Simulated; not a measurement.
# GeH3(NHMe) (CH7GeN): single points with varied inputs

How do the results and run time of GeH3(NHMe) (CH7GeN) respond when the settings are drawn wide?

Computed with an electronic-structure code, Gaussian basis. Level: the settings change from run to run.

## (1) The geometry

The geometry comes from an earlier relaxation with PBE0-D4/def2-SVP; it is a stationary point, not always the lowest conformer.

10 atoms, charge 0, spin multiplicity 1.

Atoms are counted from 1 here; the program's logs count them from 0.

Bond lengths: Ge1–H2 1.538 Å, Ge1–H3 1.540 Å, Ge1–H4 1.552 Å, Ge1–N5 1.834 Å, N5–C6 1.444 Å, N5–H7 1.015 Å, C6–H8 1.110 Å, C6–H9 1.103 Å, C6–H10 1.103 Å. Angles: H2–Ge1–H3 111.5°, H2–Ge1–H4 109.2°, H2–Ge1–N5 106.6°, H3–Ge1–H4 108.2°, H3–Ge1–N5 107.3°, H4–Ge1–N5 114.0°, Ge1–N5–C6 120.3°, Ge1–N5–H7 113.7°, C6–N5–H7 112.5°, N5–C6–H8 115.2°, N5–C6–H9 109.9°, N5–C6–H10 110.7°, H8–C6–H9 106.9°, H8–C6–H10 107.3°, H9–C6–H10 106.4°.

## (2) PBE0/def2-SVPD

Set apart from the defaults: atoms shaken by 0.03 Å, D4 dispersion, the search for lower states set to light.

in.yaml

```yaml
crystal:
  periodic: [false, false, false]
  atoms:
    - {symbol: Ge, position_ang: [0.539074, 0.992132, 0.877262]}
    - {symbol: H, position_ang: [0.793699, 0.895945, 2.413322]}
    - {symbol: H, position_ang: [1.884994, 1.376727, 0.143871]}
    - {symbol: H, position_ang: [-0.482625, 2.135940, 0.615845]}
    - {symbol: N, position_ang: [-0.027612, -0.666296, 0.280038]}
    - {symbol: C, position_ang: [-0.406545, -0.886740, -1.024768]}
    - {symbol: H, position_ang: [-0.711109, -1.040676, 1.018490]}
    - {symbol: H, position_ang: [-1.343424, -0.394165, -1.394677]}
    - {symbol: H, position_ang: [0.419735, -0.534210, -1.660956]}
    - {symbol: H, position_ang: [-0.501896, -1.925769, -1.303327]}
basis:
  gaussian: {orbitals: def2-SVPD}
hamiltonian: {xc: {name: PBE0}, dispersion: d4}
scf: {lower_state_search: light}
output: {forces: true}
```

Run with:

```bash
$ dft run in.yaml --threads 4 --pin off --events-out ev --progress --plain --max-ram 3916MiB
```

The program printed, cut to the lines that bear on the results:

```text
Functional definition: PBE0
  name "PBE0"
  cite "Adamo & Barone, J. Chem. Phys. 110, 6158 (1999) doi:10.1063/1.478522"
  cite "Perdew, Burke & Ernzerhof, Phys. Rev. Lett. 77, 3865 (1996) doi:10.1103/PhysRevLett.77.3865"
  parent pbe
[...]
1318 factors; integrals over basis functions are off by at most 1.2e-3 eV
[...]
mean field -59139.77610216 eV, -2173.3466853744 hartree, gradient 6.0e-5 eV, S^2 0.000000; 0 other end points of the search recorded, 0 dependent functions left out
[...]
reference -59139.77613529 eV, -2173.3466865920 hartree; 26, 26 occupied and 108, 108 virtual orbitals, 1318 factors
Total energy: -59139.90827796 eV, -2173.3515427456 hartree
Atom 0 at     0.539074     0.992132     0.877262 Å, force     0.641762     0.314219    -0.070184 eV/Å
Atom 1 at     0.793699     0.895945     2.413322 Å, force    -0.113375    -0.100811    -0.390917 eV/Å
Atom 2 at     1.884994     1.376727     0.143871 Å, force    -0.560910    -0.230888     0.231903 eV/Å
Atom 3 at    -0.482625     2.135940     0.615845 Å, force     0.032163    -0.122916    -0.022123 eV/Å
Atom 4 at    -0.027612    -0.666296     0.280038 Å, force    -0.920780    -0.193809     4.488424 eV/Å
Atom 5 at    -0.406545    -0.886740    -1.024768 Å, force    -0.434658     0.572222    -2.684116 eV/Å
Atom 6 at    -0.711109    -1.040676     1.018490 Å, force     1.307075     0.497917    -1.604229 eV/Å
Atom 7 at    -1.343424    -0.394165    -1.394677 Å, force     0.263765     0.023691     0.216669 eV/Å
Atom 8 at     0.419735    -0.534210    -1.660956 Å, force    -0.113521     0.152930    -0.324873 eV/Å
Atom 9 at    -0.501896    -1.925769    -1.303327 Å, force    -0.101520    -0.912556     0.159447 eV/Å
Dipole moment:    -0.168720    -0.029997     0.016566 e Å
```

It took 2.2 s on 4 threads of Arm Neoverse V1, shared host.

Largest force 4.586 eV/Å, dipole 0.83 D.

## (3) BHLYP/STO-3G

This run has atoms shaken by 0.15 Å, the search for lower states set to off.

in.yaml

```yaml
crystal:
  periodic: [false, false, false]
  atoms:
    - {symbol: Ge, position_ang: [0.676524, 0.804955, 0.860159]}
    - {symbol: H, position_ang: [0.677743, 1.196211, 2.304455]}
    - {symbol: H, position_ang: [1.969465, 1.213524, 0.143403]}
    - {symbol: H, position_ang: [-0.287144, 2.446064, 0.682839]}
    - {symbol: N, position_ang: [0.227463, -0.439862, -0.054237]}
    - {symbol: C, position_ang: [-0.399380, -0.916090, -1.023221]}
    - {symbol: H, position_ang: [-0.697365, -0.997754, 1.141610]}
    - {symbol: H, position_ang: [-1.449798, -0.078609, -1.246157]}
    - {symbol: H, position_ang: [0.448188, -0.577747, -1.758813]}
    - {symbol: H, position_ang: [-0.403045, -1.883587, -1.211667]}
basis:
  gaussian: {orbitals: STO-3G}
hamiltonian: {xc: {name: BHLYP}}
scf: {lower_state_search: off}
```

The command is unchanged.

The program printed, cut to the lines that bear on the results:

```text
Functional definition: BHLYP
  name "BHLYP"
  cite "Becke, J. Chem. Phys. 98, 1372 (1993) doi:10.1063/1.464304"
  cite "Becke, Phys. Rev. A 38, 3098 (1988) doi:10.1103/PhysRevA.38.3098"
  cite "Lee, Yang & Parr, Phys. Rev. B 37, 785 (1988) doi:10.1103/PhysRevB.37.785"
[...]
426 factors; integrals over basis functions are off by at most 3.6e-5 eV
[...]
mean field -58466.02149461 eV, -2148.5866602341 hartree, gradient 5.3e-6 eV, S^2 0.000000; 0 other end points of the search recorded, 0 dependent functions left out
reference -58466.02161336 eV, -2148.5866645980 hartree; 26, 26 occupied and 9, 9 virtual orbitals, 426 factors
Total energy: -58466.02161336 eV, -2148.5866645980 hartree
Checks for a lower state left out: stability, starts, cluster_reference, orbital_swaps, neighbouring_geometries, increment
```

Run time: 0.3 s. Hardware: 4 threads of Arm Neoverse V1, shared host.

## (4) PBE/def2-mTZVP

Set apart from the defaults: a grid of angular degree 23, D3(BJ) dispersion.

in.yaml

```yaml
crystal:
  periodic: [false, false, false]
  atoms:
    - {symbol: Ge, position_ang: [0.519895, 1.014313, 0.889564]}
    - {symbol: H, position_ang: [0.751057, 0.921802, 2.407531]}
    - {symbol: H, position_ang: [1.831014, 1.302805, 0.135057]}
    - {symbol: H, position_ang: [-0.475098, 2.168058, 0.593506]}
    - {symbol: N, position_ang: [-0.069988, -0.635410, 0.346639]}
    - {symbol: C, position_ang: [-0.400923, -0.870459, -1.039165]}
    - {symbol: H, position_ang: [-0.737572, -1.059236, 0.983435]}
    - {symbol: H, position_ang: [-1.328832, -0.375386, -1.394287]}
    - {symbol: H, position_ang: [0.418891, -0.515932, -1.686197]}
    - {symbol: H, position_ang: [-0.508444, -1.950534, -1.236084]}
basis:
  gaussian: {orbitals: def2-mTZVP, final_grid: {core_spheres: 8, valence_spheres: 7, degree: 23}}
hamiltonian: {xc: {name: PBE}, dispersion: d3bj}
```

The command is unchanged.

The program printed:

```text
Functional definition: PBE
  name "PBE"
  cite "Perdew, Burke & Ernzerhof, Phys. Rev. Lett. 77, 3865 (1996) doi:10.1103/PhysRevLett.77.3865"
  parent pbe
  parameter kappa = 0.804
  parameter beta = 0.06672455060314922
  exchange = pbe_x(kappa = kappa, mu = beta*pi^2/3)
  correlation = pbe_c(beta = beta)
973 factors; their error is unknown
mean field evaluation 1: about -59135.8827 eV, gradient 7.7e1 eV
mean field evaluation 2: about -59075.7261 eV, gradient 1.6e2 eV
mean field evaluation 4: about -59147.0228 eV, gradient 1.6e1 eV
mean field evaluation 8: about -59147.4979 eV, gradient 1.5e-1 eV
mean field evaluation 16: about -59147.4534 eV, gradient 1.6e-4 eV
mean field -59147.45337693 eV, -2173.6288200185 hartree, gradient 5.2e-5 eV, S^2 0.000000; 0 other end points of the search recorded, 0 dependent functions left out
reference -59147.45340687 eV, -2173.6288211188 hartree; 26, 26 occupied and 69, 69 virtual orbitals, 973 factors
Total energy: -59147.61934371 eV, -2173.6349191849 hartree
```

Wall time 0.45 s (4 threads of Arm Neoverse V1, shared host).

## (5) r2SCANh/STO-3G

Options: charge +1, multiplicity 2, atoms shaken by 0.08 Å, a point charge of 1.00 e beside it, D3(BJ) with three-body dispersion, high accuracy.

in.yaml

```yaml
crystal:
  periodic: [false, false, false]
  atoms:
    - {symbol: Ge, position_ang: [0.490593, 1.051816, 0.897383]}
    - {symbol: H, position_ang: [0.785835, 0.901603, 2.459032]}
    - {symbol: H, position_ang: [1.948593, 1.324203, 0.115303]}
    - {symbol: H, position_ang: [-0.395619, 2.118891, 0.481142]}
    - {symbol: N, position_ang: [-0.079324, -0.611758, 0.334835]}
    - {symbol: C, position_ang: [-0.503844, -0.777499, -0.992860]}
    - {symbol: H, position_ang: [-0.668180, -1.199258, 0.920956]}
    - {symbol: H, position_ang: [-1.367084, -0.481984, -1.438377]}
    - {symbol: H, position_ang: [0.357346, -0.429236, -1.615903]}
    - {symbol: H, position_ang: [-0.578705, -1.987154, -1.160535]}
basis:
  gaussian: {orbitals: STO-3G, point_charges: [{charge: 1.00, position_ang: [6.934, 0.767, -0.390]}]}
total_charge: 1
magnetization: {spin_polarized: true, initial_magnetization: 1}
hamiltonian: {xc: {name: r2SCANh}, dispersion: d3bjatm}
accuracy: high
output: {forces: true}
```

Same command.

The program printed, cut to the lines that bear on the results:

```text
Functional definition: r2SCANh
  name "r2SCANh"
  cite "Bursch, Neugebauer, Ehlert & Grimme, J. Chem. Phys. 156, 134105 (2022) doi:10.1063/5.0086040"
  cite "Furness, Kaplan, Ning, Perdew & Sun, J. Phys. Chem. Lett. 11, 8208 (2020) doi:10.1021/acs.jpclett.0c02405"
  cite "Furness, Kaplan, Ning, Perdew & Sun, J. Phys. Chem. Lett. 11, 9248 (2020) doi:10.1021/acs.jpclett.0c03077"
  parent r2scan
[...]
603 factors; integrals over basis functions are off by at most 3.1e-9 eV
[...]
mean field -58466.80737829 eV, -2148.6155409268 hartree, gradient 6.1e-8 eV, S^2 0.755016; 0 other end points of the search recorded, 0 dependent functions left out
[...]
reference -58466.80737934 eV, -2148.6155409655 hartree; 26, 25 occupied and 9, 10 virtual orbitals, 603 factors
Total energy: -58466.85478764 eV, -2148.6172831883 hartree
Atom 0 at     0.490593     1.051816     0.897383 Å, force     3.578898     0.190506     1.147436 eV/Å
Atom 1 at     0.785835     0.901603     2.459032 Å, force    -0.652840     0.172151    -2.564557 eV/Å
Atom 2 at     1.948593     1.324203     0.115303 Å, force    -2.995248    -0.720777     1.463605 eV/Å
Atom 3 at    -0.395619     2.118891     0.481142 Å, force     0.166662    -0.883441     0.123897 eV/Å
Atom 4 at    -0.079324    -0.611758     0.334835 Å, force    -0.368400     3.862714     1.803154 eV/Å
Atom 5 at    -0.503844    -0.777499    -0.992860 Å, force     5.618164    -6.764009    -3.233339 eV/Å
Atom 6 at    -0.668180    -1.199258     0.920956 Å, force    -0.675324    -1.305213     1.983488 eV/Å
Atom 7 at    -1.367084    -0.481984    -1.438377 Å, force    -4.473730     2.305917    -0.849270 eV/Å
Atom 8 at     0.357346    -0.429236    -1.615903 Å, force    -0.777016    -0.032152    -0.160961 eV/Å
Atom 9 at    -0.578705    -1.987154    -1.160535 Å, force     0.314414     3.154217     0.314331 eV/Å
Dipole moment:    -0.452371    -0.559274    -0.206198 e Å
```

Wall time 4.4 s (4 threads of Arm Neoverse V1, shared host).

Largest force 9.369 eV/Å, ⟨S²⟩ 0.755.

## (6) The runs in one table

```csv
level,charge,multiplicity,geometry,functions,energy (eV),time
PBE0/def2-SVPD,0,1,shaken,134,-59139.908,2.2 s
BHLYP/STO-3G,0,1,shaken,35,-58466.022,0.3 s
PBE/def2-mTZVP,0,1,relaxed,95,-59147.619,0.45 s
r2SCANh/STO-3G,1,2,"shaken, point charge",35,-58466.855,4.4 s
```

## (7) Results

| quantity | value |
| --- | --- |
| runs | 4 |
| quickest | BHLYP/STO-3G, 0.3 s |
| slowest | r2SCANh/STO-3G, 4.4 s |

What this shows: The runs differ in state or geometry as well as level, so their energies can't be set against each other. r2SCANh/STO-3G took 15 times as long as BHLYP/STO-3G. The jobs differ in tasks and options as well as level.
